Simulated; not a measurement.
# AlInSb2: normal modes and further scans, part 2 of 2

Aim: for AlInSb2, compute the harmonic modes and trace the energy along mode 4.

DFT PBEsol, scalar-relativistic, plane waves, PAW. Earlier steps stand in the parts before.

## Step 8: Point x = 0.050 Å

The input, input.yaml:

```yaml
crystal:
  lattice:
    - [4.50616554, 0.0, 0.0]
    - [0.0, 4.50616554, 0.0]
    - [0.0, 0.0, 6.34882299]
  atoms:
    - { symbol: Al, position: [0.0110959084, 0.0, 0.0] }
    - { symbol: In, position: [0.4922587908, 0.5, 0.5] }
    - { symbol: Sb, position: [-0.0060924552, 0.5, 0.23336537] }
    - { symbol: Sb, position: [0.5109334989, 0.0, 0.76663463] }
basis:
  ecutwfc: 420
kpoints:
  mp_grid: { grid: [8, 8, 6] }
hamiltonian:
  xc: pbesol
scf:
  occupations: { method: gaussian, width: 0.03 }
output:
  forces: true
  stress: true
  eigenvalues: true
```

On the command line:

```bash
dft run input.yaml --threads 2 --pin off --max-ram 5120MiB --backend cpu --events-out ev --progress --plain --runs-dir out
```

The program printed, shortened:

```text
[...]
SCF converged after 7 iterations
Free energy (F): -18866.483349 eV
[...]
E sigma→0 (E₀):  -18866.483349 eV
Fermi energy:    6.656395 eV
[...]
--- Forces (eV/Å), atoms counted from 1 ---
  atom   1  Al    -0.01236084     0.00000000     0.00645961
  atom   2  In     0.03629824     0.00000000     0.00939135
  atom   3  Sb     0.03034777     0.00000000     0.00393522
  atom   4  Sb    -0.05428734     0.00000000    -0.01978580
[...]
--- Stress (GPa, compression-positive) ---
       -0.772703       0.000000       0.058468
        0.000000      -0.802559       0.000000
        0.058468       0.000000      -0.661914
  P = ⅓ Tr σ = -0.7457 GPa (-7.457 kbar)
--- Band table (eV; the first three rows and the last of 130) ---
  k-point 0: bands = ["-21.8796", "-21.8774", "-21.8746", "-21.8729", "-21.8619", "-21.8613", "-21.8526", "-21.8525", "-21.8515", "-21.8503", "-7.9622", "-7.8993", "-7.8987", "-7.8477", "-7.8385", "-4.1634", "-2.2618", "0.8156", "4.2068", "4.2089", "6.2905", "6.4467", "6.4620", "6.8508", [...]
[...]
```

Wall time 21 s (2 threads of Arm Neoverse V2, shared host); peak memory 0.61 GiB.

## Step 9: Point x = 0.175 Å

The input, input.yaml:

```yaml
crystal:
  lattice:
    - [4.50616554, 0.0, 0.0]
    - [0.0, 4.50616554, 0.0]
    - [0.0, 0.0, 6.34882299]
  atoms:
    - { symbol: Al, position: [0.0388356793, 0.0, 0.0] }
    - { symbol: In, position: [0.4729057677, 0.5, 0.5] }
    - { symbol: Sb, position: [-0.0213235933, 0.5, 0.23336537] }
    - { symbol: Sb, position: [0.5382672463, 0.0, 0.76663463] }
basis:
  ecutwfc: 420
kpoints:
  mp_grid: { grid: [8, 8, 6] }
hamiltonian:
  xc: pbesol
scf:
  occupations: { method: gaussian, width: 0.03 }
output:
  forces: true
  stress: true
  eigenvalues: true
```

On the command line:

```bash
dft run input.yaml --threads 2 --pin off --max-ram 5120MiB --backend cpu --events-out ev --progress --plain --runs-dir out
```

The program printed, shortened:

```text
Warning: RAYON_NUM_THREADS=2 ignored (pool sized by the plan → 2); use --threads N
[...]
Pseudopotentials: kind: paw
Pseudopotential: Al, paw, valence charge 3, recommended cutoff 420 eV (normal), Al.paw
Pseudopotential: In, paw, valence charge 13, recommended cutoff 420 eV (normal), In.paw
Pseudopotential: Sb, paw, valence charge 15, recommended cutoff 420 eV (normal), Sb.paw
Functional definition: PBEsol
[...]
Crystal: 4 atoms, lattice volume = 128.916 Å³
Basis set: ecut = 420 eV, 2501 PW (Γ), exchange–correlation on 64×64×90 points (8 copies of the dense FFT grid, shifted against one another)
Bands: 28, of which v1, the nominal top of the filled ones, is band 23 counted from 1 (22 counted from 0)
Symmetry: 2 space group operations
Space group: Pm (ITA 6), of the structure as read, at distance tolerance 5.1e-5 Å
k-points: 130 of 384 (time reversal used)
[...]
SCF iter   1: F=—  HF=-18866.460241 eV  |F-HF|=—  |Δ(HF+E_count)|=         —  Δρ=3.09e-3  dr2=1.96e-2  ethr=1.77e-3  ⟨swp⟩=7.7  Hψ=17643  notcnv=0
[...]
SCF iter   7: F=-18866.451428 eV  HF=-18866.451428 eV  |F-HF|=6.23e-8  |Δ(HF+E_count)|=   4.04e-7  Δρ=4.39e-6  dr2=2.96e-8  ethr=2.17e-10  ⟨swp⟩=4.4  Hψ=16438  notcnv=0
[...]
SCF converged after 7 iterations
Free energy (F): -18866.451428 eV
[...]
E sigma→0 (E₀):  -18866.451428 eV
Fermi energy:    6.682025 eV
[...]
--- Forces (eV/Å), atoms counted from 1 ---
  atom   1  Al    -0.05206713     0.00000000     0.07691559
  atom   2  In     0.13899313     0.00000000     0.11042923
  atom   3  Sb     0.11829226     0.00000000    -0.08702539
  atom   4  Sb    -0.20521875     0.00000000    -0.10031859
[...]
--- Stress (GPa, compression-positive) ---
       -0.831288       0.000000       0.211541
        0.000000      -1.173142       0.000000
        0.211540       0.000000      -0.836851
  P = ⅓ Tr σ = -0.9471 GPa (-9.471 kbar)
--- Band table (eV; the first three rows and the last of 130) ---
[... band rows left out ...]
[...]
```

Wall time 21 s (2 threads of Arm Neoverse V2, shared host); peak memory 0.61 GiB.

## Step 10: Point x = 0.125 Å

The input, input.yaml:

```yaml
crystal:
  lattice:
    - [4.50616554, 0.0, 0.0]
    - [0.0, 4.50616554, 0.0]
    - [0.0, 0.0, 6.34882299]
  atoms:
    - { symbol: Al, position: [0.027739771, 0.0, 0.0] }
    - { symbol: In, position: [0.4806469769, 0.5, 0.5] }
    - { symbol: Sb, position: [-0.0152311381, 0.5, 0.23336537] }
    - { symbol: Sb, position: [0.5273337473, 0.0, 0.76663463] }
basis:
  ecutwfc: 420
kpoints:
  mp_grid: { grid: [8, 8, 6] }
hamiltonian:
  xc: pbesol
scf:
  occupations: { method: gaussian, width: 0.03 }
output:
  forces: true
  stress: true
  eigenvalues: true
```

On the command line:

```bash
dft run input.yaml --threads 2 --pin off --max-ram 5120MiB --backend cpu --events-out ev --progress --plain --runs-dir out
```

The program printed, shortened:

```text
[...]
SCF converged after 7 iterations
Free energy (F): -18866.468840 eV
[...]
E sigma→0 (E₀):  -18866.468840 eV
Fermi energy:    6.669040 eV
[...]
--- Forces (eV/Å), atoms counted from 1 ---
  atom   1  Al    -0.03389136     0.00000000     0.03984862
  atom   2  In     0.09486232     0.00000000     0.05754797
  atom   3  Sb     0.08004046     0.00000000    -0.03929697
  atom   4  Sb    -0.14101130     0.00000000    -0.05809941
[...]
--- Stress (GPa, compression-positive) ---
       -0.798324       0.000000       0.148654
        0.000000      -0.979192       0.000000
        0.148653       0.000000      -0.745788
  P = ⅓ Tr σ = -0.8411 GPa (-8.411 kbar)
--- Band table (eV; the first three rows and the last of 130) ---
  k-point 0: bands = ["-21.8848", "-21.8745", "-21.8735", "-21.8711", "-21.8634", "-21.8602", "-21.8525", "-21.8524", "-21.8502", "-21.8491", "-7.9594", "-7.8994", "-7.8956", "-7.8471", "-7.8379", "-4.1564", "-2.2553", "0.8224", "4.2089", "4.2219", "6.2845", "6.4005", "6.4855", "6.8526", [...]
[...]
```

Run time: 22 s. Hardware: 2 threads of Arm Neoverse V2, shared host; peak memory 0.61 GiB.

## Step 11: At x = 0.075 Å

The input, input.yaml:

```yaml
crystal:
  lattice:
    - [4.50616554, 0.0, 0.0]
    - [0.0, 4.50616554, 0.0]
    - [0.0, 0.0, 6.34882299]
  atoms:
    - { symbol: Al, position: [0.0166438626, 0.0, 0.0] }
    - { symbol: In, position: [0.4883881862, 0.5, 0.5] }
    - { symbol: Sb, position: [-0.0091386828, 0.5, 0.23336537] }
    - { symbol: Sb, position: [0.5164002484, 0.0, 0.76663463] }
basis:
  ecutwfc: 420
kpoints:
  mp_grid: { grid: [8, 8, 6] }
hamiltonian:
  xc: pbesol
scf:
  occupations: { method: gaussian, width: 0.03 }
output:
  forces: true
  stress: true
  eigenvalues: true
```

On the command line:

```bash
dft run input.yaml --threads 2 --pin off --max-ram 5120MiB --backend cpu --events-out ev --progress --plain --runs-dir out
```

The program printed, shortened:

```text
Warning: RAYON_NUM_THREADS=2 ignored (pool sized by the plan → 2); use --threads N
[...]
Pseudopotentials: kind: paw
Pseudopotential: Al, paw, valence charge 3, recommended cutoff 420 eV (normal), Al.paw
Pseudopotential: In, paw, valence charge 13, recommended cutoff 420 eV (normal), In.paw
Pseudopotential: Sb, paw, valence charge 15, recommended cutoff 420 eV (normal), Sb.paw
Functional definition: PBEsol
[...]
Crystal: 4 atoms, lattice volume = 128.916 Å³
Basis set: ecut = 420 eV, 2501 PW (Γ), exchange–correlation on 64×64×90 points (8 copies of the dense FFT grid, shifted against one another)
Bands: 28, of which v1, the nominal top of the filled ones, is band 23 counted from 1 (22 counted from 0)
Symmetry: 2 space group operations
Space group: Pm (ITA 6), of the structure as read, at distance tolerance 5.1e-5 Å
k-points: 130 of 384 (time reversal used)
[...]
SCF iter   1: F=—  HF=-18866.488759 eV  |F-HF|=—  |Δ(HF+E_count)|=         —  Δρ=3.13e-3  dr2=2.06e-2  ethr=1.77e-3  ⟨swp⟩=7.7  Hψ=17674  notcnv=0
[...]
SCF iter   7: F=-18866.479958 eV  HF=-18866.479958 eV  |F-HF|=6.34e-8  |Δ(HF+E_count)|=   3.76e-7  Δρ=4.31e-6  dr2=2.86e-8  ethr=2.17e-10  ⟨swp⟩=4.8  Hψ=16900  notcnv=0
[...]
SCF converged after 7 iterations
Free energy (F): -18866.479958 eV
[...]
E sigma→0 (E₀):  -18866.479958 eV
Fermi energy:    6.659556 eV
[...]
--- Forces (eV/Å), atoms counted from 1 ---
  atom   1  Al    -0.01897173     0.00000000     0.01448962
  atom   2  In     0.05505066     0.00000000     0.02102824
  atom   3  Sb     0.04613276     0.00000000    -0.00648134
  atom   4  Sb    -0.08221159     0.00000000    -0.02903577
[...]
--- Stress (GPa, compression-positive) ---
       -0.778541       0.000000       0.088087
        0.000000      -0.845220       0.000000
        0.088087       0.000000      -0.682268
  P = ⅓ Tr σ = -0.7687 GPa (-7.687 kbar)
--- Band table (eV; the first three rows and the last of 130) ---
[... band rows left out ...]
[...]
```

Wall time 22 s (2 threads of Arm Neoverse V2, shared host); peak memory 0.61 GiB.

## Step 12: x = 0.025 Å

The input, input.yaml:

```yaml
crystal:
  lattice:
    - [4.50616554, 0.0, 0.0]
    - [0.0, 4.50616554, 0.0]
    - [0.0, 0.0, 6.34882299]
  atoms:
    - { symbol: Al, position: [0.0055479542, 0.0, 0.0] }
    - { symbol: In, position: [0.4961293954, 0.5, 0.5] }
    - { symbol: Sb, position: [-0.0030462276, 0.5, 0.23336537] }
    - { symbol: Sb, position: [0.5054667495, 0.0, 0.76663463] }
basis:
  ecutwfc: 420
kpoints:
  mp_grid: { grid: [8, 8, 6] }
hamiltonian:
  xc: pbesol
scf:
  occupations: { method: gaussian, width: 0.03 }
output:
  forces: true
  stress: true
  eigenvalues: true
```

On the command line:

```bash
dft run input.yaml --threads 2 --pin off --max-ram 5120MiB --backend cpu --events-out ev --progress --plain --runs-dir out
```

The program printed, shortened:

```text
[...]
SCF converged after 7 iterations
Free energy (F): -18866.485363 eV
[...]
E sigma→0 (E₀):  -18866.485363 eV
Fermi energy:    6.654639 eV
[...]
--- Forces (eV/Å), atoms counted from 1 ---
  atom   1  Al    -0.00609211     0.00000000     0.00161788
  atom   2  In     0.01802702     0.00000000     0.00235480
  atom   3  Sb     0.01505037     0.00000000     0.01025165
  atom   4  Sb    -0.02698537     0.00000000    -0.01422426
[...]
--- Stress (GPa, compression-positive) ---
       -0.769362       0.000000       0.029161
        0.000000      -0.776859       0.000000
        0.029161       0.000000      -0.649661
  P = ⅓ Tr σ = -0.7320 GPa (-7.320 kbar)
--- Band table (eV; the first three rows and the last of 130) ---
  k-point 0: bands = ["-21.8785", "-21.8779", "-21.8751", "-21.8732", "-21.8617", "-21.8616", "-21.8527", "-21.8526", "-21.8517", "-21.8504", "-7.9626", "-7.8993", "-7.8992", "-7.8479", "-7.8386", "-4.1644", "-2.2627", "0.8147", "4.2065", "4.2070", "6.2904", "6.4547", "6.4586", "6.8503", [...]
[...]
```

Run time: 22 s. Hardware: 2 threads of Arm Neoverse V2, shared host; peak memory 0.61 GiB.

## Step 13: All points together

All points in order; energies are free energies above the reference cell:

| x (Å) | ΔE (meV/cell) | force along the mode (eV/Å) | pressure (GPa) | gap on the mesh (eV) |
| --- | --- | --- | --- | --- |
| -0.200 | 45.9 | 0.489 | -1.0 | 0.32 |
| -0.100 | 10.9 | 0.222 | -0.8 | 0.38 |
| 0.000 | 0.0 | 0.000 | -0.7 | 0.39 |
| 0.025 | 0.7 | -0.054 | -0.7 | 0.39 |
| 0.050 | 2.7 | -0.108 | -0.7 | 0.39 |
| 0.075 | 6.1 | -0.164 | -0.8 | 0.38 |
| 0.125 | 17.2 | -0.283 | -0.8 | 0.37 |
| 0.150 | 25.1 | -0.347 | -0.9 | 0.36 |
| 0.175 | 34.6 | -0.416 | -0.9 | 0.34 |

Not run, since symmetry makes them alike: 0.200 repeats -0.200, -0.150 repeats 0.150, 0.100 repeats -0.100, -0.050 repeats 0.050. Energy, pressure and gap are the same there.

## Step 14: Results

What follows sums up all 2 parts.

| quantity | value |
| --- | --- |
| modes | 12 from 0 to 302 cm⁻¹ |
| harmonic wavenumber of the mode (frozen normal mode) | 49 cm⁻¹ |
| the same from the force at an amplitude of 0.025 Å (frozen normal mode) | 49 cm⁻¹ |

**Reading.** Normal modes: the cell is stable against its own zone-centre modes, which says nothing of other wave vectors. Frozen normal mode: the force at the smallest amplitude gives 49 cm⁻¹ against 49 cm⁻¹ from the phonon run, so the curve is close to a parabola there. No sampled point lies below the undisturbed cell. The gap on the mesh stays between 0.32 and 0.39 eV. Spin-orbit coupling is left out, which matters for the bands of Sb.
